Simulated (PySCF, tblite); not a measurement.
**C₂HF₃O₂: infrared bands, NMR shifts and spin-spin couplings**

What infrared bands, NMR shifts and spin-spin couplings should C₂HF₃O₂ (`O=C(O)C(F)(F)F`) show?

Computed with tblite 0.8.0 and PySCF 2.14.0, with density-fitted response routines of our own, on a single molecule in the gas phase. Atoms count from 0, in the outputs and in this text.

**Measured values to compare with.**

From University of Colorado NMR facility, 19F NMR Reference Standards: ¹⁹F shift of F4, F5, F6 against CFCl3 (phase not stated) -76.55 ppm.

The results are compared with them further down.

### Step 1. Starting geometry

8 atoms, charge 0, multiplicity 1; geometry from: GFN2-xTB.

Bonds of the start (Å): O0–C1 1.19, C1–O2 1.32, C1–C3 1.56, C3–F4 1.33, C3–F5 1.34, C3–F6 1.34, O2–H7 0.97.

### Step 2. Harmonic vibrations with GFN2-xTB

What the job is given:

```
{"job": {"kind": "ir", "xc": "GFN2-xTB", "basis": "xTB"}, "charge": 0, "multiplicity": 1}
O      0.858191     1.288407    -0.852249
C      0.551921     0.323071    -0.226779
O      1.363061    -0.563207     0.312051
C     -0.925238    -0.075287     0.075966
F     -1.781700     0.791506    -0.455146
F     -1.206610    -1.284746    -0.418859
F     -1.149622    -0.117318     1.393097
H      2.299054    -0.353014     0.147353
```

The program printed:

```text
mode    cm-1     km/mol
  1      27.6      2.91
  2     183.8      2.57
  3     206.9      0.25
  4     360.8      4.03
  5     394.3      4.88
  6     447.8      5.20
  7     535.1     15.86
  8     613.5     96.99
  9     627.4    130.38
 10     725.7    103.67
 11     740.6     17.83
 12    1081.5    325.11
 13    1100.6    217.48
 14    1127.8    421.36
 15    1144.5     23.46
 16    1257.5     59.93
 17    1848.3    497.65
 18    3396.9     63.81
```

Which atoms move in the most intense modes:

```
cm⁻¹  km/mol                               atoms
 614    97.0  O0 19 %, C1 14 %, F5 13 %, F6 13 %
 627   130.4                             H7 74 %
 726   103.7                    C1 67 %, H7 10 %
1082   325.1           C3 73 %, F6 13 %, F5 13 %
1101   217.5           C3 67 %, F5 11 %, F6 11 %
1128   421.4           C3 43 %, O2 22 %, F4 16 %
1848   497.6                    C1 63 %, O0 36 %
3397    63.8                             H7 94 %
```

### Step 3. NMR shieldings: PBE0/pcSseg-1

The job, as its differences from that of step 2:

```diff
@@ -1,2 +1,2 @@
-{"job": {"kind": "ir", "xc": "GFN2-xTB", "basis": "xTB"}, "charge": 0, "multiplicity": 1}
+{"job": {"kind": "nmr", "xc": "PBE0", "basis": "pcSseg-1"}, "charge": 0, "multiplicity": 1}
 O      0.858191     1.288407    -0.852249
```

Level: GIAO PBE0/pcSseg-1 NMR shielding, non-relativistic, gas phase.

The program printed:

```text
coarse grid: 8224 points
cycle   1  E = -525.8845225384  dE =  1.444e+00  |g| = 1.252e+00  |ddm| = 2.570e+00
cycle   2  E = -525.2527745349  dE =  6.317e-01  |g| = 2.308e+00  |ddm| = 1.948e+00
cycle   3  E = -526.1387775916  dE = -8.860e-01  |g| = 3.366e-01  |ddm| = 1.433e+00
cycle   4  E = -526.1561921652  dE = -1.741e-02  |g| = 1.351e-01  |ddm| = 2.568e-01
cycle   5  E = -526.1592716955  dE = -3.080e-03  |g| = 1.689e-02  |ddm| = 7.813e-02
cycle   6  E = -526.1593266870  dE = -5.499e-05  |g| = 4.815e-03  |ddm| = 1.380e-02
cycle   7  E = -526.1593311043  dE = -4.417e-06  |g| = 1.216e-03  |ddm| = 3.350e-03
final grid: 85016 points
cycle   8  E = -526.2394474550  dE = -2.551e-05  |g| = 1.115e-02  |ddm| = 1.656e-02
cycle   9  E = -526.2394031642  dE =  4.429e-05  |g| = 1.949e-02  |ddm| = 1.561e-02
cycle  10  E = -526.2394672305  dE = -6.407e-05  |g| = 2.312e-03  |ddm| = 1.076e-02
cycle  11  E = -526.2394681637  dE = -9.332e-07  |g| = 2.458e-04  |ddm| = 1.333e-03
cycle  12  E = -526.2394681736  dE = -9.937e-09  |g| = 5.612e-05  |ddm| = 1.514e-04
cycle  13  E = -526.2394681742  dE = -5.888e-10  |g| = 1.647e-05  |ddm| = 4.657e-05
converged SCF energy = -526.2394681742

GIAO shielding tensors (ppm)
atom      isotropic    diamagn.    paramagn.     s11        s22        s33       span
  0 O      -98.594     399.362    -497.956   -324.756   -261.357    290.332    615.088
  1 C       24.992     249.704    -224.712    -81.922     73.804     83.093    165.015
  2 O      140.473     391.562    -251.089     -9.102    184.193    246.329    255.430
  3 C       62.269     238.770    -176.501     46.553     60.731     79.522     32.968
  4 F      263.606     470.091    -206.485    187.611    260.715    342.491    154.880
  5 F      255.779     471.865    -216.086    174.590    246.332    346.417    171.827
  6 F      255.665     471.873    -216.208    174.462    246.186    346.347    171.885
  7 H       24.981      29.360      -4.379     19.669     21.600     33.673     14.004
```

Wall time 8.3 s (1 thread, shared host).

The references, computed at this level on geometries of the same kind, shield at (ppm): ¹H TMS 31.72, ¹³C TMS 186.9, ¹⁹F CFCl3 170.9, ¹⁷O H2O 336.1. Their shielding less the atom's gives the shift. The references are single molecules in the gas phase, so shifts against H2O, NH3, PH3, H3PO4 or CFCl3 are not on the usual liquid scales and can be off by tens of ppm. Atoms listed in one row are averaged.

```
     atoms                          environment  σ (ppm)  δ (ppm)  δ scaled to CDCl3  measured
        C1               carboxylic acid carbon     25.0    161.9              156.1         –
        C3                           CF3 carbon     62.3    124.7              119.7         –
        H7  hydrogen on an acid hydroxyl oxygen    24.98     6.74                  –         –
        O0                      carbonyl oxygen    -98.6    434.7                  –         –
        O2                 acid hydroxyl oxygen    140.5    195.6                  –         –
F4, F5, F6              fluorine of a CF3 group    258.3    -87.4                  –     -76.5
```

The scaled column applies a straight-line fit of computed shieldings to shifts measured in CDCl3, and one for carbons that bear F (root-mean-square error 0.16 ppm for H, 1.9 ppm for C).

Sources of the measured values: University of Colorado NMR facility, 19F NMR Reference Standards, against CFCl3.

The run also stored atomic charges by several schemes (e):

```
     atoms  Mulliken    IAO  Hirshfeld  ESP fit
        O0     -0.36  -0.41      -0.24    -0.48
        C1      0.38   0.49       0.20     0.62
        O2     -0.34  -0.45      -0.16    -0.59
        C3      0.82   0.77       0.26     0.49
F4, F5, F6     -0.25  -0.26      -0.09    -0.17
```

Mayer bond orders: O0–C1 2.02, C1–O2 1.18, C1–C3 0.85, C3–F4 1.04, C3–F5 1.01, C3–F6 1.01.

### Step 4. J couplings: B3LYP/pcJ-1

The job, as its differences from that of step 3:

```diff
@@ -1,2 +1,2 @@
-{"job": {"kind": "nmr", "xc": "PBE0", "basis": "pcSseg-1"}, "charge": 0, "multiplicity": 1}
+{"job": {"kind": "j", "xc": "B3LYP", "basis": "pcJ-1"}, "charge": 0, "multiplicity": 1}
 O      0.858191     1.288407    -0.852249
```

Method: B3LYP/pcJ-1 indirect spin-spin coupling, non-relativistic, gas phase.

The program printed:

```text
coarse grid: 8224 points
cycle   1  E = -526.4232104015  dE =  1.414e+00  |g| = 1.344e+00  |ddm| = 2.588e+00
cycle   2  E = -525.5663202226  dE =  8.569e-01  |g| = 2.640e+00  |ddm| = 2.108e+00
cycle   3  E = -526.6969700286  dE = -1.131e+00  |g| = 4.062e-01  |ddm| = 1.595e+00
cycle   4  E = -526.7208244237  dE = -2.385e-02  |g| = 1.798e-01  |ddm| = 3.076e-01
cycle   5  E = -526.7260985994  dE = -5.274e-03  |g| = 2.395e-02  |ddm| = 9.807e-02
cycle   6  E = -526.7262088837  dE = -1.103e-04  |g| = 6.282e-03  |ddm| = 1.917e-02
cycle   7  E = -526.7262161172  dE = -7.233e-06  |g| = 1.487e-03  |ddm| = 4.191e-03
final grid: 85016 points
cycle   8  E = -526.8051063441  dE = -2.135e-04  |g| = 7.364e-03  |ddm| = 1.328e-02
cycle   9  E = -526.8050880383  dE =  1.831e-05  |g| = 1.255e-02  |ddm| = 9.249e-03
cycle  10  E = -526.8051124188  dE = -2.438e-05  |g| = 2.174e-03  |ddm| = 7.037e-03
cycle  11  E = -526.8051130850  dE = -6.662e-07  |g| = 9.951e-04  |ddm| = 1.655e-03
cycle  12  E = -526.8051132344  dE = -1.494e-07  |g| = 1.503e-04  |ddm| = 5.050e-04
cycle  13  E = -526.8051132384  dE = -3.991e-09  |g| = 2.459e-05  |ddm| = 9.818e-05
cycle  14  E = -526.8051132385  dE = -7.037e-11  |g| = 1.201e-05  |ddm| = 1.677e-05
converged SCF energy = -526.8051132385

Indirect spin-spin couplings (Hz)
  i      j    bonds     total        FC       PSO       DSO        SD
  0 O    1 C    1     27.856    17.545    13.513    -0.125    -3.077
  0 O    2 O    2     -7.356    -0.847    -7.896    -0.038     1.425
  0 O    3 C    2     -6.491    -4.890    -0.746    -0.018    -0.836
  0 O    4 F    3     -0.881    -0.217     0.166    -0.025    -0.805
  0 O    5 F    3     -0.875    -0.768    -1.800     0.186     1.507
  0 O    6 F    3     -0.756    -0.783    -1.729     0.185     1.572
  0 O    7 H    3      2.265    -0.816     2.494     0.074     0.513
  1 C    2 O    1     31.862    24.526     7.132    -0.170     0.374
  1 C    3 C    1    112.825   111.971    -0.761     0.518     1.098
  1 C    4 F    2     48.557    46.459     0.307     0.236     1.554
  1 C    5 F    2     43.320    42.303    -0.376     0.272     1.121
  1 C    6 F    2     43.283    42.304    -0.397     0.273     1.103
  1 C    7 H    2     -5.355    -3.765    -0.953    -0.494    -0.142
  2 O    3 C    2    -30.870   -30.778    -0.090    -0.062     0.059
  2 O    4 F    3     -8.162    -5.348    -2.175     0.219    -0.858
  2 O    5 F    3      3.059     1.982     0.772    -0.050     0.356
  2 O    6 F    3      3.021     1.951     0.752    -0.049     0.367
  2 O    7 H    1    -83.132   -73.118    -9.582    -0.398    -0.033
  3 C    4 F    1   -357.379  -324.027   -42.222     1.450     7.420
  3 C    5 F    1   -367.174  -340.415   -36.958     1.455     8.744
  3 C    6 F    1   -366.975  -340.272   -36.914     1.455     8.757
  3 C    7 H    3     13.206    13.139     0.563    -0.540     0.043
  4 F    5 F    2     52.487    37.421   -35.311    -0.375    50.752
  4 F    6 F    2     53.070    37.775   -35.176    -0.374    50.845
  4 F    7 H    4      5.972     5.815     2.146    -2.105     0.116
  5 F    6 F    2     99.653    43.946    -4.306    -0.336    60.348
  5 F    7 H    4     -0.718    -0.948     2.182    -2.008     0.056
  6 F    7 H    4     -0.695    -0.925     2.178    -2.005     0.056
```

Wall time 31 s (1 thread, shared host).

Couplings of 1 Hz or more, nine at most for each number of bonds, with means over like pairs (isotopes 13C, 19F, 1H, 17O):

```
 pair  bonds  J (Hz)  Fermi contact (Hz)  dihedral (°)
C3–F4      1  -363.8              -334.9             –
C1–C3      1   112.8               112.0             –
O2–H7      1   -83.1               -73.1             –
C1–O2      1    31.9                24.5             –
O0–C1      1    27.9                17.5             –
F4–F5      2    68.4                39.7             –
C1–F4      2    45.1                43.7             –
O2–C3      2   -30.9               -30.8             –
O0–O2      2    -7.4                -0.8             –
O0–C3      2    -6.5                -4.9             –
C1–H7      2    -5.4                -3.8             –
C3–H7      3    13.2                13.1          -180
O0–H7      3     2.3                -0.8             0
F4–H7      4     1.5                 1.3             –
```

Quadrupole couplings from the field gradients of the same density:

```
atom  isotope  eQq/h (MHz)     η
  O2      17O       -9.881  0.37
  O0      17O        9.827  0.31
```

Joined with the shifts from before (PBE0/pcSseg-1, scaled to CDCl3 for protons on carbon, raw for the others), the couplings predict the line list below for 300 MHz. H–H couplings in it are scaled by factors fitted to measured ones, so they differ from the table.

¹H NMR δ 6.74 (br s, 1H).

### Step 5. Summary of results

| quantity | value |
| --- | --- |
| strongest single infrared mode (GFN2-xTB) | 1848 cm⁻¹, 498 km/mol |
| zero-point energy (GFN2-xTB) | 22.6 kcal/mol |
| ¹³C shifts against TMS (PBE0/pcSseg-1) | 161.9, 124.7 ppm |
| ¹H shifts against TMS (PBE0/pcSseg-1) | 6.74 ppm |
| ¹⁷O shifts against H2O (PBE0/pcSseg-1) | 434.7, 195.6 ppm |
| ¹⁹F shifts against CFCl3 (PBE0/pcSseg-1, means over atoms taken as alike) | -87.4 ppm |
| measured, and computed on the same scale | F4 δ -76.5, -87.4 ppm |
| largest coupling of the table (B3LYP/pcJ-1) | ¹J(C,F) C3–F4, -363.8 Hz |

What this shows: No mode is imaginary among the 18: a minimum at this level. The strongest single mode, at 1848 cm⁻¹, moves mainly C1 and O0. GFN2-xTB is a fitted tight-binding method: band positions and strengths are rough. Its intensities can rank the bands wrongly. At PBE0/pcSseg-1: The widest tensor belongs to O0: span 615 ppm, with a paramagnetic part of -498 ppm. The one measured ¹⁹F shift is missed by -10.9 ppm (computed less measured, unscaled). Vibration, temperature and solvent are missing from the calculation, so part of the miss against the measured shifts is not the functional's. Of the pairs tabulated at B3LYP/pcJ-1, C3–F4 (mean over like pairs) couples most strongly (-363.8 Hz; Fermi contact -334.9 Hz). Density functionals describe couplings to fluorine poorly, F–F couplings above all, so those rows are rough. The acid proton is that of the lone molecule; in solution hydrogen bonds move it to about 10 to 13 ppm.
